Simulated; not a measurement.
**AlGaHO (quartet): PBE, r2SCAN, PBE0, B3LYP, wB97X-V over vertical spin and charge gaps and displaced geometries, cc-pVDZ**

Aim: run AlGaHO (quartet) with these functionals over vertical spin and charge gaps and displaced geometries, and hold them against the top wave-function level at the same points.

Program: an electronic-structure code, Gaussian basis. Level of theory: cc-pVDZ, all electrons in the functionals. These are calculated values, not measurements.

The runs, in order: PBE, r2SCAN, PBE0, B3LYP, wB97X-V, at charge 0, quartet; charge 0, doublet; charge 0, sextet; charge 1, triplet; charge 1, quintet; displaced geometry v1; displaced geometry v2 (not every functional at every point).

29 further runs of the same task are left out: 15 that didn't finish, 14 set aside as unsound or not needed.

## 1. The system

The geometry is a PBE0/def2-TZVP stationary point (not a proven minimum). No spin-orbit coupling is included. The filled d shell of Ga may be among the frozen orbitals whatever the setting's name suggests; the logs give the count.

4 atoms, charge 0, spin multiplicity 4.

Atoms are counted from 1 here; the program's logs count them from 0.

Bond lengths: Al1–Ga2 2.296 Å, Ga2–O3 1.723 Å, O3–H4 0.948 Å. Angles: Al1–Ga2–O3 180.0°, Ga2–O3–H4 180.0°.

No dispersion term is added; wB97X-V holds VV10 nonlocal correlation. B3LYP takes the VWN-RPA correlation.

The geometry shown and the zero of energy belong to the point charge 0, quartet. The yardstick, UCCSDT(Q), and other wave-function levels (R restricted, U unrestricted, valence and pair active spaces) come from earlier runs.

## 2. PBE, charge 0, quartet

in.yaml reads:

```yaml
crystal:
  periodic: [false, false, false]
  atoms:
    - {symbol: Al, position_ang: [0.000000, 0.000000, -2.820900]}
    - {symbol: Ga, position_ang: [0.000000, 0.000000, -0.524600]}
    - {symbol: O, position_ang: [0.000000, 0.000000, 1.198800]}
    - {symbol: H, position_ang: [0.000000, 0.000000, 2.146700]}
basis:
  gaussian: {orbitals: cc-pVDZ}
magnetization: {spin_polarized: true, initial_magnetization: 3}
hamiltonian: {xc: {name: PBE}}
output: {orbitals: {seedname: orbitals}}
```

On the command line:

```
$ dft run in.yaml --threads 1 --pin off --events-out ev --progress --plain --max-ram 2393MiB
```

The program printed, shortened:

```text
Functional definition: PBE
  name "PBE"
  cite "Perdew, Burke & Ernzerhof, Phys. Rev. Lett. 77, 3865 (1996) doi:10.1103/PhysRevLett.77.3865"
  parent pbe
[...]
824 factors; their error is unknown
[...]
mean field -61021.43106451 eV, -2242.4962298092 hartree, gradient 2.1e-5 eV, S^2 3.751431; 0 other end points of the search recorded, 0 dependent functions left out
reference -61021.43109900 eV, -2242.4962310765 hartree; 28, 25 occupied and 36, 39 virtual orbitals, 824 factors
Total energy: -61021.43109900 eV, -2242.4962310765 hartree
```

Run time: 3.8 s. Hardware: 1 thread of Intel Xeon at 2.50GHz, shared host.

From the report: ⟨S²⟩ of the determinant 3.751 (pure quartet: 3.75).

## 3. PBE, charge 0, doublet

Changes to in.yaml since step 2:

```diff
@@ -9,3 +9,3 @@
   gaussian: {orbitals: cc-pVDZ}
-magnetization: {spin_polarized: true, initial_magnetization: 3}
+magnetization: {spin_polarized: true, initial_magnetization: 1}
 hamiltonian: {xc: {name: PBE}}
```

Same command.

The program printed, shortened:

```text
Functional definition: PBE
  name "PBE"
  cite "Perdew, Burke & Ernzerhof, Phys. Rev. Lett. 77, 3865 (1996) doi:10.1103/PhysRevLett.77.3865"
  parent pbe
[...]
824 factors; their error is unknown
[...]
mean field -61022.44855746 eV, -2242.5336219854 hartree, gradient 1.4e-5 eV, S^2 0.754446; 6 other end points of the search recorded, 0 dependent functions left out
reference -61022.44859096 eV, -2242.5336232164 hartree; 27, 26 occupied and 37, 38 virtual orbitals, 824 factors
Total energy: -61022.44859096 eV, -2242.5336232164 hartree
```

Run time: 12 s. Hardware: 1 thread of Intel Xeon at 2.50GHz, shared host.

From the report: ⟨S²⟩ of the determinant 0.754 (pure doublet: 0.75).

From charge 0, quartet: -98.2 kJ/mol.

## 4. PBE, charge 0, sextet

Changes to in.yaml since step 3:

```diff
@@ -9,3 +9,3 @@
   gaussian: {orbitals: cc-pVDZ}
-magnetization: {spin_polarized: true, initial_magnetization: 1}
+magnetization: {spin_polarized: true, initial_magnetization: 5}
 hamiltonian: {xc: {name: PBE}}
```

Same command.

The program printed, shortened:

```text
Functional definition: PBE
  name "PBE"
  cite "Perdew, Burke & Ernzerhof, Phys. Rev. Lett. 77, 3865 (1996) doi:10.1103/PhysRevLett.77.3865"
  parent pbe
[...]
824 factors; their error is unknown
[...]
mean field -61014.85667613 eV, -2242.2546254926 hartree, gradient 6.4e-6 eV, S^2 8.751949; 19 other end points of the search recorded, 0 dependent functions left out
reference -61014.85671153 eV, -2242.2546267935 hartree; 29, 24 occupied and 35, 40 virtual orbitals, 824 factors
Total energy: -61014.85671153 eV, -2242.2546267935 hartree
```

Run time: 41 s. Hardware: 1 thread of Intel Xeon at 2.50GHz, shared host.

From the report: ⟨S²⟩ of the determinant 8.752 (pure sextet: 8.75).

From charge 0, quartet: +634.3 kJ/mol.

## 5. PBE, charge 1, triplet

Changes to in.yaml since step 4:

```diff
@@ -9,3 +9,4 @@
   gaussian: {orbitals: cc-pVDZ}
-magnetization: {spin_polarized: true, initial_magnetization: 5}
+total_charge: 1
+magnetization: {spin_polarized: true, initial_magnetization: 2}
 hamiltonian: {xc: {name: PBE}}
```

Launched as before.

The program printed, shortened:

```text
Functional definition: PBE
  name "PBE"
  cite "Perdew, Burke & Ernzerhof, Phys. Rev. Lett. 77, 3865 (1996) doi:10.1103/PhysRevLett.77.3865"
  parent pbe
[...]
824 factors; their error is unknown
[...]
mean field -61014.70913185 eV, -2242.2492033402 hartree, gradient 2.3e-5 eV, S^2 2.002274; 7 other end points of the search recorded, 0 dependent functions left out
reference -61014.70916996 eV, -2242.2492047407 hartree; 27, 25 occupied and 37, 39 virtual orbitals, 824 factors
Total energy: -61014.70916996 eV, -2242.2492047407 hartree
```

Run time: 19 s. Hardware: 1 thread of Intel Xeon at 2.50GHz, shared host.

From the report: ⟨S²⟩ of the determinant 2.002 (pure triplet: 2.00).

From charge 0, quartet: +648.6 kJ/mol.

## 6. PBE, charge 1, quintet

Changes to in.yaml since step 5:

```diff
@@ -10,3 +10,3 @@
 total_charge: 1
-magnetization: {spin_polarized: true, initial_magnetization: 2}
+magnetization: {spin_polarized: true, initial_magnetization: 4}
 hamiltonian: {xc: {name: PBE}}
```

Launched as before.

The program printed, shortened:

```text
Functional definition: PBE
  name "PBE"
  cite "Perdew, Burke & Ernzerhof, Phys. Rev. Lett. 77, 3865 (1996) doi:10.1103/PhysRevLett.77.3865"
  parent pbe
[...]
824 factors; their error is unknown
[...]
mean field -61010.21736683 eV, -2242.0841340202 hartree, gradient 2.1e-5 eV, S^2 6.002181; 16 other end points of the search recorded, 0 dependent functions left out
reference -61010.21740490 eV, -2242.0841354196 hartree; 28, 24 occupied and 36, 40 virtual orbitals, 824 factors
Total energy: -61010.21740490 eV, -2242.0841354196 hartree
```

Run time: 36 s. Hardware: 1 thread of Intel Xeon at 2.50GHz, shared host.

From the report: ⟨S²⟩ of the determinant 6.002 (pure quintet: 6.00).

From charge 0, quartet: +1082.0 kJ/mol.

## 7. PBE, displaced geometry v1

in.yaml reads:

```yaml
crystal:
  periodic: [false, false, false]
  atoms:
    - {symbol: Al, position_ang: [0.002337, -0.001845, -2.798679]}
    - {symbol: Ga, position_ang: [0.001504, -0.017987, -0.513532]}
    - {symbol: O, position_ang: [0.049468, 0.041323, 1.167255]}
    - {symbol: H, position_ang: [-0.053309, -0.021491, 2.144957]}
basis:
  gaussian: {orbitals: cc-pVDZ}
magnetization: {spin_polarized: true, initial_magnetization: 3}
hamiltonian: {xc: {name: PBE}}
output: {orbitals: {seedname: orbitals}}
```

The command is unchanged.

The program printed, shortened:

```text
Functional definition: PBE
  name "PBE"
  cite "Perdew, Burke & Ernzerhof, Phys. Rev. Lett. 77, 3865 (1996) doi:10.1103/PhysRevLett.77.3865"
  parent pbe
[...]
824 factors; their error is unknown
[...]
mean field -61021.37006574 eV, -2242.4939881459 hartree, gradient 8.9e-6 eV, S^2 3.751380; 0 other end points of the search recorded, 0 dependent functions left out
reference -61021.37010031 eV, -2242.4939894161 hartree; 28, 25 occupied and 36, 39 virtual orbitals, 824 factors
Total energy: -61021.37010031 eV, -2242.4939894161 hartree
```

Wall time 4.6 s (1 thread of Intel Xeon at 2.50GHz, shared host).

From the report: ⟨S²⟩ of the determinant 3.751 (pure quartet: 3.75).

From charge 0, quartet: +5.9 kJ/mol.

## 8. PBE, displaced geometry v2

in.yaml reads:

```yaml
crystal:
  periodic: [false, false, false]
  atoms:
    - {symbol: Al, position_ang: [0.064568, 0.023749, -2.830059]}
    - {symbol: Ga, position_ang: [-0.100306, 0.032123, -0.522165]}
    - {symbol: O, position_ang: [-0.023685, -0.000301, 1.193055]}
    - {symbol: H, position_ang: [0.059423, -0.055571, 2.159169]}
basis:
  gaussian: {orbitals: cc-pVDZ}
magnetization: {spin_polarized: true, initial_magnetization: 3}
hamiltonian: {xc: {name: PBE}}
output: {orbitals: {seedname: orbitals}}
```

The command is unchanged.

The program printed, shortened:

```text
Functional definition: PBE
  name "PBE"
  cite "Perdew, Burke & Ernzerhof, Phys. Rev. Lett. 77, 3865 (1996) doi:10.1103/PhysRevLett.77.3865"
  parent pbe
[...]
824 factors; their error is unknown
[...]
mean field -61021.42503441 eV, -2242.4960082072 hartree, gradient 7.7e-6 eV, S^2 3.751473; 0 other end points of the search recorded, 0 dependent functions left out
reference -61021.42506873 eV, -2242.4960094684 hartree; 28, 25 occupied and 36, 39 virtual orbitals, 824 factors
Total energy: -61021.42506873 eV, -2242.4960094684 hartree
```

It took 4.8 s on 1 thread of Intel Xeon at 2.50GHz, shared host.

From the report: ⟨S²⟩ of the determinant 3.751 (pure quartet: 3.75).

From charge 0, quartet: +0.6 kJ/mol.

## 9. r2SCAN, charge 0, quartet

in.yaml reads:

```yaml
crystal:
  periodic: [false, false, false]
  atoms:
    - {symbol: Al, position_ang: [0.000000, 0.000000, -2.820900]}
    - {symbol: Ga, position_ang: [0.000000, 0.000000, -0.524600]}
    - {symbol: O, position_ang: [0.000000, 0.000000, 1.198800]}
    - {symbol: H, position_ang: [0.000000, 0.000000, 2.146700]}
basis:
  gaussian: {orbitals: cc-pVDZ}
magnetization: {spin_polarized: true, initial_magnetization: 3}
hamiltonian: {xc: {name: r2SCAN}}
output: {forces: true}
```

Launched as before.

The program printed:

```text
Functional definition: r2SCAN
  name "r2SCAN"
  cite "Furness, Kaplan, Ning, Perdew & Sun, J. Phys. Chem. Lett. 11, 8208 (2020) doi:10.1021/acs.jpclett.0c02405"
  cite "Furness, Kaplan, Ning, Perdew & Sun, J. Phys. Chem. Lett. 11, 9248 (2020) doi:10.1021/acs.jpclett.0c03077"
  parent r2scan
  parameter k0 = 0.174
  parameter k1 = 0.065
  parameter a1 = 4.9479
  exchange = r2scan_x(k0 = k0, k1 = k1, a1 = a1)
  correlation = r2scan_c
824 factors; their error is unknown
mean field evaluation 1: about -61027.2573 eV, gradient 4.0e1 eV
mean field evaluation 2: about -60895.0002 eV, gradient 1.3e2 eV
mean field evaluation 4: about -61031.1505 eV, gradient 1.4e1 eV
mean field evaluation 8: about -61033.3387 eV, gradient 1.9e-1 eV
mean field evaluation 16: about -61033.3034 eV, gradient 5.0e-5 eV
mean field -61033.30336576 eV, -2242.9325288328 hartree, gradient 5.1e-5 eV, S^2 3.753966; 0 other end points of the search recorded, 0 dependent functions left out
the calculation of the forces begins
reference -61033.30338035 eV, -2242.9325293689 hartree; 28, 25 occupied and 36, 39 virtual orbitals, 824 factors
Total energy: -61033.30338035 eV, -2242.9325293689 hartree
Atom 0 at     0.000000     0.000000    -2.820900 Å, force     0.000000     0.000000    -0.098791 eV/Å
Atom 1 at     0.000000     0.000000    -0.524600 Å, force    -0.000000    -0.000000    -0.238807 eV/Å
Atom 2 at     0.000000     0.000000     1.198800 Å, force    -0.000000     0.000000    -0.022758 eV/Å
Atom 3 at     0.000000     0.000000     2.146700 Å, force    -0.000000     0.000000     0.360356 eV/Å
Dipole moment:    -0.000000     0.000000     0.256357 e Å
```

It took 12 s on 1 thread of Intel Xeon at 2.50GHz, shared host.

From the report: ⟨S²⟩ of the determinant 3.754 (pure quartet: 3.75).

## 10. r2SCAN, charge 0, doublet

Changes to in.yaml since step 9:

```diff
@@ -9,3 +9,3 @@
   gaussian: {orbitals: cc-pVDZ}
-magnetization: {spin_polarized: true, initial_magnetization: 3}
+magnetization: {spin_polarized: true, initial_magnetization: 1}
 hamiltonian: {xc: {name: r2SCAN}}
```

Launched as before.

The program printed:

```text
Functional definition: r2SCAN
  name "r2SCAN"
  cite "Furness, Kaplan, Ning, Perdew & Sun, J. Phys. Chem. Lett. 11, 8208 (2020) doi:10.1021/acs.jpclett.0c02405"
  cite "Furness, Kaplan, Ning, Perdew & Sun, J. Phys. Chem. Lett. 11, 9248 (2020) doi:10.1021/acs.jpclett.0c03077"
  parent r2scan
  parameter k0 = 0.174
  parameter k1 = 0.065
  parameter a1 = 4.9479
  exchange = r2scan_x(k0 = k0, k1 = k1, a1 = a1)
  correlation = r2scan_c
824 factors; their error is unknown
mean field evaluation 1: about -61028.2152 eV, gradient 4.0e1 eV
mean field evaluation 2: about -60901.5866 eV, gradient 1.3e2 eV
mean field evaluation 4: about -61032.7854 eV, gradient 1.1e1 eV
mean field evaluation 8: about -61034.0489 eV, gradient 1.7e-1 eV
mean field evaluation 16: about -61034.0130 eV, gradient 7.6e-5 eV
mean field evaluation 32: about -61034.0131 eV, gradient 1.6e-5 eV
mean field evaluation 64: about -61032.7952 eV, gradient 7.1e-6 eV
mean field evaluation 96: about -61033.6646 eV, gradient 4.0e0 eV
mean field -61034.01310818 eV, -2242.9586113856 hartree, gradient 4.8e-8 eV, S^2 0.779003; 14 other end points of the search recorded, 0 dependent functions left out
the calculation of the forces begins
reference -61034.01312238 eV, -2242.9586119076 hartree; 27, 26 occupied and 37, 38 virtual orbitals, 824 factors
WARN: the results are in doubt because the forces break the atoms' symmetry
Total energy: -61034.01312238 eV, -2242.9586119076 hartree
Atom 0 at     0.000000     0.000000    -2.820900 Å, force     0.001534     0.000000    -2.638603 eV/Å
Atom 1 at     0.000000     0.000000    -0.524600 Å, force    -0.003654    -0.000000     1.636223 eV/Å
Atom 2 at     0.000000     0.000000     1.198800 Å, force     0.002259     0.000000     0.420773 eV/Å
Atom 3 at     0.000000     0.000000     2.146700 Å, force    -0.000138     0.000000     0.581607 eV/Å
Dipole moment:    -0.002581     0.000000     0.527891 e Å
In doubt: the forces break the atoms' symmetry
```

Wall time 90 s (1 thread of Intel Xeon at 2.50GHz, shared host).

From the report: ⟨S²⟩ of the determinant 0.779 (pure doublet: 0.75). Mind the lines of doubt at the end of the log.

From charge 0, quartet: -68.5 kJ/mol.

## 11. r2SCAN, charge 0, sextet

Changes to in.yaml since step 10:

```diff
@@ -9,4 +9,3 @@
   gaussian: {orbitals: cc-pVDZ}
-magnetization: {spin_polarized: true, initial_magnetization: 1}
+magnetization: {spin_polarized: true, initial_magnetization: 5}
 hamiltonian: {xc: {name: r2SCAN}}
-output: {forces: true}
```

The command is unchanged.

The program printed, shortened:

```text
Functional definition: r2SCAN
  name "r2SCAN"
  cite "Furness, Kaplan, Ning, Perdew & Sun, J. Phys. Chem. Lett. 11, 8208 (2020) doi:10.1021/acs.jpclett.0c02405"
  cite "Furness, Kaplan, Ning, Perdew & Sun, J. Phys. Chem. Lett. 11, 9248 (2020) doi:10.1021/acs.jpclett.0c03077"
  parent r2scan
[...]
824 factors; their error is unknown
[...]
mean field -61026.63796792 eV, -2242.6875799800 hartree, gradient 1.0e-6 eV, S^2 8.755658; 22 other end points of the search recorded, 0 dependent functions left out
reference -61026.63798209 eV, -2242.6875805009 hartree; 29, 24 occupied and 35, 40 virtual orbitals, 824 factors
Total energy: -61026.63798209 eV, -2242.6875805009 hartree
```

It took 2.2 min on 1 thread of Intel Xeon at 2.50GHz, shared host.

From the report: ⟨S²⟩ of the determinant 8.756 (pure sextet: 8.75).

From charge 0, quartet: +643.1 kJ/mol.

## 12. r2SCAN, charge 1, triplet

Changes to in.yaml since step 11:

```diff
@@ -9,3 +9,5 @@
   gaussian: {orbitals: cc-pVDZ}
-magnetization: {spin_polarized: true, initial_magnetization: 5}
+total_charge: 1
+magnetization: {spin_polarized: true, initial_magnetization: 2}
 hamiltonian: {xc: {name: r2SCAN}}
+output: {forces: true}
```

Same command.

The program printed:

```text
Functional definition: r2SCAN
  name "r2SCAN"
  cite "Furness, Kaplan, Ning, Perdew & Sun, J. Phys. Chem. Lett. 11, 8208 (2020) doi:10.1021/acs.jpclett.0c02405"
  cite "Furness, Kaplan, Ning, Perdew & Sun, J. Phys. Chem. Lett. 11, 9248 (2020) doi:10.1021/acs.jpclett.0c03077"
  parent r2scan
  parameter k0 = 0.174
  parameter k1 = 0.065
  parameter a1 = 4.9479
  exchange = r2scan_x(k0 = k0, k1 = k1, a1 = a1)
  correlation = r2scan_c
824 factors; their error is unknown
mean field evaluation 1: about -61003.9035 eV, gradient 7.2e1 eV
mean field evaluation 2: about -60701.5302 eV, gradient 1.5e2 eV
mean field evaluation 4: about -60968.6928 eV, gradient 7.7e1 eV
mean field evaluation 8: about -61026.4791 eV, gradient 2.2e-1 eV
mean field evaluation 16: about -61026.4413 eV, gradient 5.4e-5 eV
mean field -61026.44125913 eV, -2242.6803510654 hartree, gradient 5.4e-5 eV, S^2 2.005013; 1 other end points of the search recorded, 0 dependent functions left out
the calculation of the forces begins
reference -61026.44127502 eV, -2242.6803516496 hartree; 27, 25 occupied and 37, 39 virtual orbitals, 824 factors
Total energy: -61026.44127502 eV, -2242.6803516496 hartree
Atom 0 at     0.000000     0.000000    -2.820900 Å, force    -0.000000     0.000000    -1.319350 eV/Å
Atom 1 at     0.000000     0.000000    -0.524600 Å, force     0.000000    -0.000000     2.348126 eV/Å
Atom 2 at     0.000000     0.000000     1.198800 Å, force    -0.000000     0.000000    -1.816570 eV/Å
Atom 3 at     0.000000     0.000000     2.146700 Å, force    -0.000000     0.000000     0.787794 eV/Å
Dipole moment:    -0.000000     0.000000    -0.782753 e Å
```

It took 15 s on 1 thread of Intel Xeon at 2.50GHz, shared host.

From the report: ⟨S²⟩ of the determinant 2.005 (pure triplet: 2.00).

From charge 0, quartet: +662.1 kJ/mol.

## 13. r2SCAN, charge 1, quintet

Changes to in.yaml since step 12:

```diff
@@ -10,3 +10,3 @@
 total_charge: 1
-magnetization: {spin_polarized: true, initial_magnetization: 2}
+magnetization: {spin_polarized: true, initial_magnetization: 4}
 hamiltonian: {xc: {name: r2SCAN}}
```

Same command.

The program printed:

```text
Functional definition: r2SCAN
  name "r2SCAN"
  cite "Furness, Kaplan, Ning, Perdew & Sun, J. Phys. Chem. Lett. 11, 8208 (2020) doi:10.1021/acs.jpclett.0c02405"
  cite "Furness, Kaplan, Ning, Perdew & Sun, J. Phys. Chem. Lett. 11, 9248 (2020) doi:10.1021/acs.jpclett.0c03077"
  parent r2scan
  parameter k0 = 0.174
  parameter k1 = 0.065
  parameter a1 = 4.9479
  exchange = r2scan_x(k0 = k0, k1 = k1, a1 = a1)
  correlation = r2scan_c
824 factors; their error is unknown
mean field evaluation 1: about -60997.9171 eV, gradient 7.2e1 eV
mean field evaluation 2: about -60702.9517 eV, gradient 1.5e2 eV
mean field evaluation 4: about -60974.3434 eV, gradient 6.7e1 eV
mean field evaluation 8: about -61017.3780 eV, gradient 2.6e1 eV
mean field evaluation 16: about -61022.1000 eV, gradient 9.8e-1 eV
mean field evaluation 32: about -60997.9171 eV, gradient 7.2e1 eV
mean field evaluation 64: about -61019.9795 eV, gradient 4.4e-1 eV
mean field evaluation 96: about -61021.4327 eV, gradient 7.8e-1 eV
mean field evaluation 128: about -61018.5287 eV, gradient 1.9e0 eV
mean field evaluation 160: about -61020.1979 eV, gradient 2.4e0 eV
mean field -61022.07764601 eV, -2242.5199912409 hartree, gradient 3.0e-5 eV, S^2 6.006416; 20 other end points of the search recorded, 0 dependent functions left out
the calculation of the forces begins
reference -61022.07766135 eV, -2242.5199918048 hartree; 28, 24 occupied and 36, 40 virtual orbitals, 824 factors
WARN: the results are in doubt because the forces break the atoms' symmetry
Total energy: -61022.07766135 eV, -2242.5199918048 hartree
Atom 0 at     0.000000     0.000000    -2.820900 Å, force     0.116738     0.000000    -0.444711 eV/Å
Atom 1 at     0.000000     0.000000    -0.524600 Å, force     0.072888    -0.000000    -4.339134 eV/Å
Atom 2 at     0.000000     0.000000     1.198800 Å, force    -0.817188     0.000000     2.992884 eV/Å
Atom 3 at     0.000000     0.000000     2.146700 Å, force     0.627562     0.000000     1.790961 eV/Å
Dipole moment:    -0.035942     0.000000     0.240428 e Å
In doubt: the forces break the atoms' symmetry
```

Wall time 1.9 min (1 thread of Intel Xeon at 2.50GHz, shared host).

From the report: ⟨S²⟩ of the determinant 6.006 (pure quintet: 6.00). Mind the lines of doubt at the end of the log.

From charge 0, quartet: +1083.1 kJ/mol.

## 14. r2SCAN, displaced geometry v1

in.yaml reads:

```yaml
crystal:
  periodic: [false, false, false]
  atoms:
    - {symbol: Al, position_ang: [0.002337, -0.001845, -2.798679]}
    - {symbol: Ga, position_ang: [0.001504, -0.017987, -0.513532]}
    - {symbol: O, position_ang: [0.049468, 0.041323, 1.167255]}
    - {symbol: H, position_ang: [-0.053309, -0.021491, 2.144957]}
basis:
  gaussian: {orbitals: cc-pVDZ}
magnetization: {spin_polarized: true, initial_magnetization: 3}
hamiltonian: {xc: {name: r2SCAN}}
output: {forces: true}
```

Same command.

The program printed:

```text
Functional definition: r2SCAN
  name "r2SCAN"
  cite "Furness, Kaplan, Ning, Perdew & Sun, J. Phys. Chem. Lett. 11, 8208 (2020) doi:10.1021/acs.jpclett.0c02405"
  cite "Furness, Kaplan, Ning, Perdew & Sun, J. Phys. Chem. Lett. 11, 9248 (2020) doi:10.1021/acs.jpclett.0c03077"
  parent r2scan
  parameter k0 = 0.174
  parameter k1 = 0.065
  parameter a1 = 4.9479
  exchange = r2scan_x(k0 = k0, k1 = k1, a1 = a1)
  correlation = r2scan_c
824 factors; their error is unknown
mean field evaluation 1: about -61027.3877 eV, gradient 3.9e1 eV
mean field evaluation 2: about -60905.1095 eV, gradient 1.3e2 eV
mean field evaluation 4: about -61031.3553 eV, gradient 1.3e1 eV
mean field evaluation 8: about -61033.2826 eV, gradient 1.7e-1 eV
mean field evaluation 16: about -61033.2473 eV, gradient 7.6e-5 eV
mean field -61033.24732667 eV, -2242.9304694341 hartree, gradient 7.7e-5 eV, S^2 3.753801; 0 other end points of the search recorded, 0 dependent functions left out
the calculation of the forces begins
reference -61033.24734123 eV, -2242.9304699692 hartree; 28, 25 occupied and 36, 39 virtual orbitals, 824 factors
Total energy: -61033.24734123 eV, -2242.9304699692 hartree
Atom 0 at     0.002337    -0.001845    -2.798679 Å, force    -0.001797    -0.010284    -0.233433 eV/Å
Atom 1 at     0.001504    -0.017987    -0.513532 Å, force    -0.121361    -0.095712    -1.612140 eV/Å
Atom 2 at     0.049468     0.041323     1.167255 Å, force     0.085665     0.104487     3.396911 eV/Å
Atom 3 at    -0.053309    -0.021491     2.144957 Å, force     0.037493     0.001509    -1.551338 eV/Å
Dipole moment:    -0.044904    -0.031070     0.335383 e Å
```

It took 13 s on 1 thread of Intel Xeon at 2.50GHz, shared host.

From the report: ⟨S²⟩ of the determinant 3.754 (pure quartet: 3.75).

From charge 0, quartet: +5.4 kJ/mol.

(Continued in part 2 of 3.)
